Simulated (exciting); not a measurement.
Wanted: the native input for an exciting sodium run.

- Task: single point
- Functional: PBEsol
- Potentials or basis: all-electron LAPW+lo, shipped species files, valence relativity iora*
- rgkmax: 7.5
- k mesh: 6 × 6 × 4
- Occupations: fermi-dirac, width 0.05 eV
- Spin: no spin polarisation
- gmaxvr (cutoff of density and potential): 14 1/bohr
- lmaxapw (and lmaxmat): 10
- lmaxvr: 8
- nempty: 14
- Valence relativity: iora*
- epsengy: 1e-05 Ha
- epspot: 1e-05 Ha
- maxscl: 60
- Muffin-tin radii: Pb 2.3, Te 2.3, S 1.9 bohr

TePb2S:

```xyz
4
Lattice="4.4745 0.0000 0.0000 0.0000 4.4745 0.0000 0.0000 0.0000 6.3509" Properties=species:S:1:pos:R:3 pbc="T T T"
Pb    2.2372    2.2372    3.1754
Pb    0.0000    0.0000    0.0000
Te    2.2372    2.2372    0.0000
S     0.0000    0.0000    3.1754
```

The cell comes from a database or a generator and needn't be the stable form of this composition.

The input as run:

input.xml

```xml
<input>
  <title>TePb2S</title>
  <structure speciespath="./" tshift="false">
    <crystal scale="1">
      <basevect>8.455568206281 0.000000000000 0.000000000000</basevect>
      <basevect>0.000000000000 8.455568206281 0.000000000000</basevect>
      <basevect>0.000000000000 0.000000000000 12.001372827758</basevect>
    </crystal>
    <species speciesfile="Pb.xml" rmt="2.3">
      <atom coord="0.500000000000 0.500000000000 0.500000000000"/>
      <atom coord="0.000000000000 0.000000000000 0.000000000000"/>
    </species>
    <species speciesfile="Te.xml" rmt="2.3">
      <atom coord="0.500000000000 0.500000000000 0.000000000000"/>
    </species>
    <species speciesfile="S.xml" rmt="1.9">
      <atom coord="0.000000000000 0.000000000000 0.500000000000"/>
    </species>
  </structure>
  <groundstate do="fromscratch" ngridk="6 6 4" rgkmax="7.5" gmaxvr="14" lmaxapw="10" lmaxmat="10" lmaxvr="8" xctype="GGA_PBE_SOL" stype="Fermi Dirac" swidth="0.00183747" nempty="14" ValenceRelativity="iora*" epsengy="1e-05" epspot="1e-05" maxscl="60" tforce="true" outputlevel="normal"/>
</input>
```

Potentials or basis: all-electron LAPW+lo, shipped species files, valence relativity iora*.

The run is started by

```sh
$ OMP_NUM_THREADS=1 exciting_smp
```

Results of the run:

```yaml
Band_gap_on_the_k_mesh: 0.09 eV, direct
All_electrons_inside_the_program's_atomic_spheres: Pb 79.00, 79.03; Te 49.05; S 13.44 (radii Pb 2.3, Te 2.3, S 1.9 bohr)
```

Caveat: spin-orbit coupling is left out, which as a rule narrows the gap of such compounds by several tenths of an eV.

Run time: 14 min on 1 thread of Arm Neoverse V2, on a shared host, peak memory 0.25 GiB.
